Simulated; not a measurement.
# GaNH (quartet): PBE, r2SCAN, PBE0, B3LYP, CAM-B3LYP, wB97X-V over vertical spin and charge gaps and displaced geometries, cc-pVDZ, part 2 of 3

Gaussian basis; cc-pVDZ, all electrons in the functionals.

### Step 16. PBE0, charge 0, quartet

Input file in.yaml:

```yaml
crystal:
  periodic: [false, false, false]
  atoms:
    - {symbol: N, position_ang: [0.000000, -0.129588, 1.686081]}
    - {symbol: Ga, position_ang: [0.000000, 0.013637, -0.367511]}
    - {symbol: H, position_ang: [0.000000, 0.857448, 1.991733]}
basis:
  gaussian: {orbitals: cc-pVDZ}
magnetization: {spin_polarized: true, initial_magnetization: 3}
hamiltonian: {xc: {name: PBE0}}
output: {forces: true, orbitals: {seedname: orbitals}}
```

Launch:

```sh
dft run in.yaml --threads 1 --pin off --events-out ev --progress --plain --max-ram 2393MiB
```

What it wrote:

```text
Functional definition: PBE0
  name "PBE0"
  cite "Adamo & Barone, J. Chem. Phys. 110, 6158 (1999) doi:10.1063/1.478522"
  cite "Perdew, Burke & Ernzerhof, Phys. Rev. Lett. 77, 3865 (1996) doi:10.1103/PhysRevLett.77.3865"
  parent pbe
  parameter a = 0.25
  parameter kappa = 0.804
  parameter beta = 0.06672455060314922
  exchange = (1 - a)*pbe_x(kappa = kappa, mu = beta*pi^2/3) + a*exact_x
  correlation = pbe_c(beta = beta)
504 factors; integrals over basis functions are off by at most 1.4e-3 eV
mean field evaluation 1: about -53868.3181 eV, gradient 1.9e1 eV
mean field evaluation 2: about -53863.6550 eV, gradient 3.3e1 eV
mean field evaluation 4: about -53870.2171 eV, gradient 8.7e-1 eV
mean field evaluation 8: about -53870.2645 eV, gradient 8.3e-2 eV
mean field evaluation 16: about -53870.2647 eV, gradient 1.5e-4 eV
mean field -53870.26465235 eV, -1979.6957113969 hartree, gradient 5.6e-6 eV, S^2 3.764137; 1 other end points of the search recorded, 0 dependent functions left out
the calculation of the forces begins
reference -53870.26467594 eV, -1979.6957122641 hartree; 21, 18 occupied and 25, 28 virtual orbitals, 504 factors
Total energy: -53870.26467594 eV, -1979.6957122641 hartree
Atom 0 at     0.000000    -0.129588     1.686081 Å, force     0.000000    -0.376164     0.154851 eV/Å
Atom 1 at     0.000000     0.013637    -0.367511 Å, force     0.000000     0.016977    -0.269924 eV/Å
Atom 2 at     0.000000     0.857448     1.991733 Å, force    -0.000000     0.359187     0.115072 eV/Å
Dipole moment:     0.000000     0.215403     0.128956 e Å
```

It took 2.8 s on 1 thread of Arm Neoverse V2, shared host.

From the report: ⟨S²⟩ of the determinant 3.764 (pure quartet: 3.75).

The fields below are evaluated on a grid from the run's orbitals.

Frontier orbitals at PBE0/cc-pVDZ (alpha spin), with the share of their density that lies nearest to each atom:

```
orbital  energy (eV)            lies on
 HOMO-1        -8.21  Ga2 65 %; N1 32 %
   HOMO        -3.63   Ga2 88 %; H3 7 %
   LUMO        -1.72   Ga2 89 %; N1 8 %
```

ELF in a plane through or near 3 of the atoms.

Values, 10 rows by 14 columns:
```
0.00 0.02 0.07 0.09 0.09 0.03 0.00 0.00 0.00 0.00 0.00 0.00 0.00 0.00
0.00 0.06 0.37 0.64 0.58 0.15 0.01 0.01 0.02 0.01 0.00 0.00 0.00 0.00
0.06 0.52 0.86 0.94 0.83 0.18 0.09 0.53 0.74 0.57 0.11 0.00 0.00 0.00
0.18 0.70 0.94 0.91 0.61 0.30 0.43 0.89 0.93 0.80 0.28 0.00 0.00 0.00
0.13 0.62 0.77 0.33 0.44 0.22 0.57 0.55 0.36 0.70 0.16 0.00 0.00 0.00
0.04 0.29 0.44 0.17 0.45 0.59 0.29 0.68 0.96 0.95 0.60 0.01 0.00 0.00
0.01 0.08 0.42 0.35 0.20 0.28 0.41 0.15 0.88 0.96 0.84 0.01 0.00 0.00
0.00 0.06 0.52 0.82 0.80 0.85 0.75 0.07 0.11 0.29 0.12 0.00 0.00 0.00
0.00 0.03 0.40 0.86 0.96 0.96 0.86 0.24 0.01 0.00 0.00 0.00 0.00 0.00
0.00 0.00 0.07 0.38 0.71 0.75 0.57 0.17 0.01 0.00 0.00 0.00 0.00 0.00
```
The map spans 8.2 Å across and 6.2 Å up, centred on the molecule. Atoms in the plane (x, y in Å): N1 (0.5, 0.5), Ga2 (-1.5, -0.1), H3 (1.0, -0.4).

log10 of the density (e/Å³) in the same plane.

Ten even steps from ' ' (-4.0) to '@' (2.2):
```
..........::::::::..........                            
........::::::::::::::::..........                      
......::::::::::::::::::::::::::::::....                
..::::::------------------------------::::              
..::::--------======----============----::..            
::::------================++++++++++====--::            
::::----======++++++====++++******++++==--::..          
::::----====++++++++++++++****####**++====::..          
::::--====++++**####**++****######****++==::..          
::::--====++**##@@%%##********####****++==--::..        
::::--====++++%%@@@@%%**++************++==--::..        
::::----==++++##%%%%##**++++++********++==::....        
..::::--====++******++++++====++++++++==--::..          
..::::----====++++++++++==============----::..          
....::----======++++========------------::..            
....::::----==============------::::::::..              
....::::::------======--------::::::......              
  ....::::::::------------::::::......                  
    ....::::::::::::::::::::::......                    
      ......::::::::::::::::......                      
```
The map spans 8.2 Å across and 6.2 Å up, centred on the molecule. Atoms in the plane (x, y in Å): N1 (0.5, 0.5), Ga2 (-1.5, -0.1), H3 (1.0, -0.4).

On the surface of density 0.002 e/bohr³ the electrostatic potential runs from -0.91 V near N1 to 1.95 V near Ga2.

The spin density lies nearest to N1 49 %; Ga2 45 %.

### Step 17. PBE0, charge 0, doublet

Edit in.yaml of step 16 so:

```diff
@@ -8,4 +8,4 @@
   gaussian: {orbitals: cc-pVDZ}
-magnetization: {spin_polarized: true, initial_magnetization: 3}
+magnetization: {spin_polarized: true, initial_magnetization: 1}
 hamiltonian: {xc: {name: PBE0}}
-output: {forces: true, orbitals: {seedname: orbitals}}
+output: {orbitals: {seedname: orbitals}}
```

The command is unchanged.

What it wrote, cut to the lines that bear on the results:

```text
Functional definition: PBE0
  name "PBE0"
  cite "Adamo & Barone, J. Chem. Phys. 110, 6158 (1999) doi:10.1063/1.478522"
  cite "Perdew, Burke & Ernzerhof, Phys. Rev. Lett. 77, 3865 (1996) doi:10.1103/PhysRevLett.77.3865"
  parent pbe
[...]
504 factors; integrals over basis functions are off by at most 1.4e-3 eV
[...]
mean field -53872.61928138 eV, -1979.7822424179 hartree, gradient 5.8e-6 eV, S^2 0.755275; 2 other end points of the search recorded, 0 dependent functions left out
reference -53872.61930325 eV, -1979.7822432215 hartree; 20, 19 occupied and 26, 27 virtual orbitals, 504 factors
Total energy: -53872.61930325 eV, -1979.7822432215 hartree
```

Wall time 4.4 s (1 thread of Arm Neoverse V2, shared host).

From the report: ⟨S²⟩ of the determinant 0.755 (pure doublet: 0.75).

From charge 0, quartet: -2.355 eV.

### Step 18. PBE0, charge 0, sextet

Edit in.yaml of step 17 so:

```diff
@@ -8,3 +8,3 @@
   gaussian: {orbitals: cc-pVDZ}
-magnetization: {spin_polarized: true, initial_magnetization: 1}
+magnetization: {spin_polarized: true, initial_magnetization: 5}
 hamiltonian: {xc: {name: PBE0}}
```

Launched as before.

What it wrote, cut to the lines that bear on the results:

```text
Functional definition: PBE0
  name "PBE0"
  cite "Adamo & Barone, J. Chem. Phys. 110, 6158 (1999) doi:10.1063/1.478522"
  cite "Perdew, Burke & Ernzerhof, Phys. Rev. Lett. 77, 3865 (1996) doi:10.1103/PhysRevLett.77.3865"
  parent pbe
[...]
504 factors; integrals over basis functions are off by at most 1.4e-3 eV
[...]
mean field -53865.39328702 eV, -1979.5166920230 hartree, gradient 3.4e-5 eV, S^2 8.756484; 0 other end points of the search recorded, 0 dependent functions left out
reference -53865.39331033 eV, -1979.5166928798 hartree; 22, 17 occupied and 24, 29 virtual orbitals, 504 factors
Total energy: -53865.39331033 eV, -1979.5166928798 hartree
```

Wall time 1.5 s (1 thread of Arm Neoverse V2, shared host).

From the report: ⟨S²⟩ of the determinant 8.756 (pure sextet: 8.75).

From charge 0, quartet: +4.871 eV.

### Step 19. PBE0, charge 1, triplet

Edit in.yaml of step 18 so:

```diff
@@ -8,4 +8,5 @@
   gaussian: {orbitals: cc-pVDZ}
-magnetization: {spin_polarized: true, initial_magnetization: 5}
+total_charge: 1
+magnetization: {spin_polarized: true, initial_magnetization: 2}
 hamiltonian: {xc: {name: PBE0}}
-output: {orbitals: {seedname: orbitals}}
+output: {forces: true, orbitals: {seedname: orbitals}}
```

Same command.

What it wrote:

```text
Functional definition: PBE0
  name "PBE0"
  cite "Adamo & Barone, J. Chem. Phys. 110, 6158 (1999) doi:10.1063/1.478522"
  cite "Perdew, Burke & Ernzerhof, Phys. Rev. Lett. 77, 3865 (1996) doi:10.1103/PhysRevLett.77.3865"
  parent pbe
  parameter a = 0.25
  parameter kappa = 0.804
  parameter beta = 0.06672455060314922
  exchange = (1 - a)*pbe_x(kappa = kappa, mu = beta*pi^2/3) + a*exact_x
  correlation = pbe_c(beta = beta)
504 factors; integrals over basis functions are off by at most 1.4e-3 eV
mean field evaluation 1: about -53848.8097 eV, gradient 5.1e1 eV
mean field evaluation 2: about -53750.8658 eV, gradient 9.9e1 eV
mean field evaluation 4: about -53864.0784 eV, gradient 7.0e0 eV
mean field evaluation 8: about -53864.5008 eV, gradient 9.0e-2 eV
mean field evaluation 16: about -53864.5381 eV, gradient 1.6e-3 eV
mean field -53864.53811752 eV, -1979.4852651235 hartree, gradient 1.5e-5 eV, S^2 2.018821; 0 other end points of the search recorded, 0 dependent functions left out
the calculation of the forces begins
reference -53864.53813971 eV, -1979.4852659390 hartree; 20, 18 occupied and 26, 28 virtual orbitals, 504 factors
Total energy: -53864.53813971 eV, -1979.4852659390 hartree
Atom 0 at     0.000000    -0.129588     1.686081 Å, force     0.000000    -0.386869    -0.135362 eV/Å
Atom 1 at     0.000000     0.013637    -0.367511 Å, force    -0.000000    -0.170200    -0.457664 eV/Å
Atom 2 at     0.000000     0.857448     1.991733 Å, force     0.000000     0.557069     0.593025 eV/Å
Dipole moment:     0.000000     0.243692     0.021799 e Å
```

Run time: 1.8 s. Hardware: 1 thread of Arm Neoverse V2, shared host.

From the report: ⟨S²⟩ of the determinant 2.019 (pure triplet: 2.00).

From charge 0, quartet: +5.727 eV.

### Step 20. PBE0, charge 1, quintet

Edit in.yaml of step 19 so:

```diff
@@ -9,3 +9,3 @@
 total_charge: 1
-magnetization: {spin_polarized: true, initial_magnetization: 2}
+magnetization: {spin_polarized: true, initial_magnetization: 4}
 hamiltonian: {xc: {name: PBE0}}
```

Same command.

What it wrote:

```text
Functional definition: PBE0
  name "PBE0"
  cite "Adamo & Barone, J. Chem. Phys. 110, 6158 (1999) doi:10.1063/1.478522"
  cite "Perdew, Burke & Ernzerhof, Phys. Rev. Lett. 77, 3865 (1996) doi:10.1103/PhysRevLett.77.3865"
  parent pbe
  parameter a = 0.25
  parameter kappa = 0.804
  parameter beta = 0.06672455060314922
  exchange = (1 - a)*pbe_x(kappa = kappa, mu = beta*pi^2/3) + a*exact_x
  correlation = pbe_c(beta = beta)
504 factors; integrals over basis functions are off by at most 1.4e-3 eV
mean field evaluation 1: about -53851.2697 eV, gradient 3.3e1 eV
mean field evaluation 2: about -53832.4256 eV, gradient 6.0e1 eV
mean field evaluation 4: about -53859.2463 eV, gradient 9.7e-1 eV
mean field evaluation 8: about -53859.3047 eV, gradient 2.7e-2 eV
mean field evaluation 16: about -53859.3047 eV, gradient 9.0e-5 eV
mean field -53859.30470460 eV, -1979.2929407459 hartree, gradient 8.9e-6 eV, S^2 6.006459; 1 other end points of the search recorded, 0 dependent functions left out
the calculation of the forces begins
reference -53859.30473024 eV, -1979.2929416884 hartree; 21, 17 occupied and 25, 29 virtual orbitals, 504 factors
Total energy: -53859.30473024 eV, -1979.2929416884 hartree
Atom 0 at     0.000000    -0.129588     1.686081 Å, force     0.000000     0.952845    -0.658557 eV/Å
Atom 1 at     0.000000     0.013637    -0.367511 Å, force     0.000000    -0.845123    -1.247422 eV/Å
Atom 2 at     0.000000     0.857448     1.991733 Å, force    -0.000000    -0.107721     1.905979 eV/Å
Dipole moment:     0.000000     0.244925     0.528021 e Å
```

Wall time 2.8 s (1 thread of Arm Neoverse V2, shared host).

From the report: ⟨S²⟩ of the determinant 6.006 (pure quintet: 6.00).

From charge 0, quartet: +10.960 eV.

### Step 21. PBE0, displaced geometry v1

Input file in.yaml:

```yaml
crystal:
  periodic: [false, false, false]
  atoms:
    - {symbol: N, position_ang: [0.000125, -0.116819, 1.695897]}
    - {symbol: Ga, position_ang: [-0.000708, 0.010264, -0.368848]}
    - {symbol: H, position_ang: [0.047256, 0.913385, 1.947783]}
basis:
  gaussian: {orbitals: cc-pVDZ}
magnetization: {spin_polarized: true, initial_magnetization: 3}
hamiltonian: {xc: {name: PBE0}}
output: {orbitals: {seedname: orbitals}}
```

Launched as before.

What it wrote, cut to the lines that bear on the results:

```text
Functional definition: PBE0
  name "PBE0"
  cite "Adamo & Barone, J. Chem. Phys. 110, 6158 (1999) doi:10.1063/1.478522"
  cite "Perdew, Burke & Ernzerhof, Phys. Rev. Lett. 77, 3865 (1996) doi:10.1103/PhysRevLett.77.3865"
  parent pbe
[...]
506 factors; integrals over basis functions are off by at most 6.0e-4 eV
[...]
mean field -53870.26002831 eV, -1979.6955414665 hartree, gradient 6.0e-6 eV, S^2 3.764657; 1 other end points of the search recorded, 0 dependent functions left out
reference -53870.26005204 eV, -1979.6955423387 hartree; 21, 18 occupied and 25, 28 virtual orbitals, 506 factors
Total energy: -53870.26005204 eV, -1979.6955423387 hartree
```

Run time: 2.5 s. Hardware: 1 thread of Arm Neoverse V2, shared host.

From the report: ⟨S²⟩ of the determinant 3.765 (pure quartet: 3.75).

From charge 0, quartet: +0.005 eV.

### Step 22. PBE0, displaced geometry v2

Input file in.yaml:

```yaml
crystal:
  periodic: [false, false, false]
  atoms:
    - {symbol: N, position_ang: [0.136710, -0.136192, 1.676501]}
    - {symbol: Ga, position_ang: [-0.028164, 0.015407, -0.365497]}
    - {symbol: H, position_ang: [0.048456, 0.826794, 1.985566]}
basis:
  gaussian: {orbitals: cc-pVDZ}
magnetization: {spin_polarized: true, initial_magnetization: 3}
hamiltonian: {xc: {name: PBE0}}
output: {orbitals: {seedname: orbitals}}
```

The command is unchanged.

What it wrote, cut to the lines that bear on the results:

```text
Functional definition: PBE0
  name "PBE0"
  cite "Adamo & Barone, J. Chem. Phys. 110, 6158 (1999) doi:10.1063/1.478522"
  cite "Perdew, Burke & Ernzerhof, Phys. Rev. Lett. 77, 3865 (1996) doi:10.1103/PhysRevLett.77.3865"
  parent pbe
[...]
504 factors; integrals over basis functions are off by at most 1.3e-3 eV
[...]
mean field -53870.24967129 eV, -1979.6951608533 hartree, gradient 5.5e-6 eV, S^2 3.763927; 1 other end points of the search recorded, 0 dependent functions left out
reference -53870.24969483 eV, -1979.6951617183 hartree; 21, 18 occupied and 25, 28 virtual orbitals, 504 factors
Total energy: -53870.24969483 eV, -1979.6951617183 hartree
```

Run time: 2.5 s. Hardware: 1 thread of Arm Neoverse V2, shared host.

From the report: ⟨S²⟩ of the determinant 3.764 (pure quartet: 3.75).

From charge 0, quartet: +0.015 eV.

Orbitals, density, ELF and potential are computed afterwards from the orbital file.

Frontier orbitals at PBE0/cc-pVDZ (alpha spin), with the share of their density that lies nearest to each atom:

```
orbital  energy (eV)            lies on
 HOMO-1        -8.21  Ga2 65 %; N1 31 %
   HOMO        -3.63   Ga2 88 %; H3 7 %
   LUMO        -1.72   Ga2 89 %; N1 8 %
```

ELF in a plane through or near 3 of the atoms.

Ten even steps from ' ' (0.00) to '@' (1.00):
```
            ..::--==----::..                            
          ::--**########++--..                          
        ..==**%%%%@@@@%%##**--..                        
      ..==**%%@@@@@@@@@@%%**::                          
      ::==##%%@@@@@@@@@@%%++..                          
      ::++##%%%%##%%%%%%##--      ::--..                
      ::==**++======++**++::  ..++##%%##++              
      ::====--::..::::====....++%%@@@@@@%%..            
    ..------..==****--..::--==%%@@@@@@@@##..            
  ..::====--..**====++..::++**%%@@@@@@%%++              
  ::==**++--::++##**==..==##**++##%%%%**--              
..--**####++--::====::..++%%++====**##==..              
..==##%%@@%%##==--::::::++%%%%**%%%%##++::              
..==**%%@@@@@@##**==--::==##%%@@@@@@%%++::              
..--**%%@@@@@@@@%%++::..::++##%%%%%%##++::              
  ::++##%%@@@@@@%%++::    ::++**####++--..              
  ..--++##%%%%%%##==..      ..--==--::..                
      ::--++******==..                                  
        ..::------::..                                  
              ....                                      
```
The map spans 8.2 Å across and 6.2 Å up, centred on the molecule. Atoms in the plane (x, y in Å): N1 (0.5, -0.5), Ga2 (-1.5, 0.1), H3 (1.0, 0.4).

On the surface of density 0.002 e/bohr³ the electrostatic potential runs from -0.93 V near N1 to 1.95 V near Ga2.

The spin density lies nearest to N1 48 %; Ga2 45 %; H3 6 %.

### Step 23. B3LYP, charge 0, quartet

Input file in.yaml:

```yaml
crystal:
  periodic: [false, false, false]
  atoms:
    - {symbol: N, position_ang: [0.000000, -0.129588, 1.686081]}
    - {symbol: Ga, position_ang: [0.000000, 0.013637, -0.367511]}
    - {symbol: H, position_ang: [0.000000, 0.857448, 1.991733]}
basis:
  gaussian: {orbitals: cc-pVDZ}
magnetization: {spin_polarized: true, initial_magnetization: 3}
hamiltonian: {xc: {name: B3LYP}}
```

Same command.

What it wrote, cut to the lines that bear on the results:

```text
Functional definition: B3LYP
  name "B3LYP"
  cite "Stephens, Devlin, Chabalowski & Frisch, J. Phys. Chem. 98, 11623 (1994) doi:10.1021/j100096a001"
  cite "Becke, Phys. Rev. A 38, 3098 (1988) doi:10.1103/PhysRevA.38.3098"
  cite "Lee, Yang & Parr, Phys. Rev. B 37, 785 (1988) doi:10.1103/PhysRevB.37.785"
  cite "Vosko, Wilk & Nusair, Can. J. Phys. 58, 1200 (1980) doi:10.1139/p80-159"
[...]
504 factors; integrals over basis functions are off by at most 1.4e-3 eV
[...]
mean field -53880.25985465 eV, -1980.0630283065 hartree, gradient 4.9e-6 eV, S^2 3.760782; 4 other end points of the search recorded, 0 dependent functions left out
reference -53880.26003400 eV, -1980.0630348977 hartree; 21, 18 occupied and 25, 28 virtual orbitals, 504 factors
Total energy: -53880.26003400 eV, -1980.0630348977 hartree
```

It took 4.4 s on 1 thread of Arm Neoverse V2, shared host.

From the report: ⟨S²⟩ of the determinant 3.761 (pure quartet: 3.75).

### Step 24. B3LYP, charge 0, doublet

Edit in.yaml of step 23 so:

```diff
@@ -8,3 +8,3 @@
   gaussian: {orbitals: cc-pVDZ}
-magnetization: {spin_polarized: true, initial_magnetization: 3}
+magnetization: {spin_polarized: true, initial_magnetization: 1}
 hamiltonian: {xc: {name: B3LYP}}
```

The command is unchanged.

What it wrote, cut to the lines that bear on the results:

```text
Functional definition: B3LYP
  name "B3LYP"
  cite "Stephens, Devlin, Chabalowski & Frisch, J. Phys. Chem. 98, 11623 (1994) doi:10.1021/j100096a001"
  cite "Becke, Phys. Rev. A 38, 3098 (1988) doi:10.1103/PhysRevA.38.3098"
  cite "Lee, Yang & Parr, Phys. Rev. B 37, 785 (1988) doi:10.1103/PhysRevB.37.785"
  cite "Vosko, Wilk & Nusair, Can. J. Phys. 58, 1200 (1980) doi:10.1139/p80-159"
[...]
504 factors; integrals over basis functions are off by at most 1.4e-3 eV
[...]
mean field -53882.76771814 eV, -1980.1551905899 hartree, gradient 2.6e-6 eV, S^2 0.754805; 2 other end points of the search recorded, 0 dependent functions left out
reference -53882.76789757 eV, -1980.1551971838 hartree; 20, 19 occupied and 26, 27 virtual orbitals, 504 factors
Total energy: -53882.76789757 eV, -1980.1551971838 hartree
```

Run time: 4.3 s. Hardware: 1 thread of Arm Neoverse V2, shared host.

From the report: ⟨S²⟩ of the determinant 0.755 (pure doublet: 0.75).

From charge 0, quartet: -2.508 eV.

### Step 25. B3LYP, charge 0, sextet

Edit in.yaml of step 24 so:

```diff
@@ -8,3 +8,3 @@
   gaussian: {orbitals: cc-pVDZ}
-magnetization: {spin_polarized: true, initial_magnetization: 1}
+magnetization: {spin_polarized: true, initial_magnetization: 5}
 hamiltonian: {xc: {name: B3LYP}}
```

Launched as before.

What it wrote, cut to the lines that bear on the results:

```text
Functional definition: B3LYP
  name "B3LYP"
  cite "Stephens, Devlin, Chabalowski & Frisch, J. Phys. Chem. 98, 11623 (1994) doi:10.1021/j100096a001"
  cite "Becke, Phys. Rev. A 38, 3098 (1988) doi:10.1103/PhysRevA.38.3098"
  cite "Lee, Yang & Parr, Phys. Rev. B 37, 785 (1988) doi:10.1103/PhysRevB.37.785"
  cite "Vosko, Wilk & Nusair, Can. J. Phys. 58, 1200 (1980) doi:10.1139/p80-159"
[...]
504 factors; integrals over basis functions are off by at most 1.4e-3 eV
[...]
mean field -53874.96770358 eV, -1979.8685453420 hartree, gradient 1.7e-5 eV, S^2 8.755905; 0 other end points of the search recorded, 0 dependent functions left out
reference -53874.96788302 eV, -1979.8685519362 hartree; 22, 17 occupied and 24, 29 virtual orbitals, 504 factors
Total energy: -53874.96788302 eV, -1979.8685519362 hartree
```

It took 1.5 s on 1 thread of Arm Neoverse V2, shared host.

From the report: ⟨S²⟩ of the determinant 8.756 (pure sextet: 8.75).

From charge 0, quartet: +5.292 eV.

### Step 26. B3LYP, charge 1, triplet

Edit in.yaml of step 25 so:

```diff
@@ -8,3 +8,4 @@
   gaussian: {orbitals: cc-pVDZ}
-magnetization: {spin_polarized: true, initial_magnetization: 5}
+total_charge: 1
+magnetization: {spin_polarized: true, initial_magnetization: 2}
 hamiltonian: {xc: {name: B3LYP}}
```

Launched as before.

What it wrote, cut to the lines that bear on the results:

```text
Functional definition: B3LYP
  name "B3LYP"
  cite "Stephens, Devlin, Chabalowski & Frisch, J. Phys. Chem. 98, 11623 (1994) doi:10.1021/j100096a001"
  cite "Becke, Phys. Rev. A 38, 3098 (1988) doi:10.1103/PhysRevA.38.3098"
  cite "Lee, Yang & Parr, Phys. Rev. B 37, 785 (1988) doi:10.1103/PhysRevB.37.785"
  cite "Vosko, Wilk & Nusair, Can. J. Phys. 58, 1200 (1980) doi:10.1139/p80-159"
[...]
504 factors; integrals over basis functions are off by at most 1.4e-3 eV
[...]
mean field -53874.59401813 eV, -1979.8548126549 hartree, gradient 4.6e-5 eV, S^2 2.013676; 0 other end points of the search recorded, 0 dependent functions left out
reference -53874.59419232 eV, -1979.8548190561 hartree; 20, 18 occupied and 26, 28 virtual orbitals, 504 factors
Total energy: -53874.59419232 eV, -1979.8548190561 hartree
```

It took 1.4 s on 1 thread of Arm Neoverse V2, shared host.

From the report: ⟨S²⟩ of the determinant 2.014 (pure triplet: 2.00).

From charge 0, quartet: +5.666 eV.

(Part 2 of 3 ends here.)
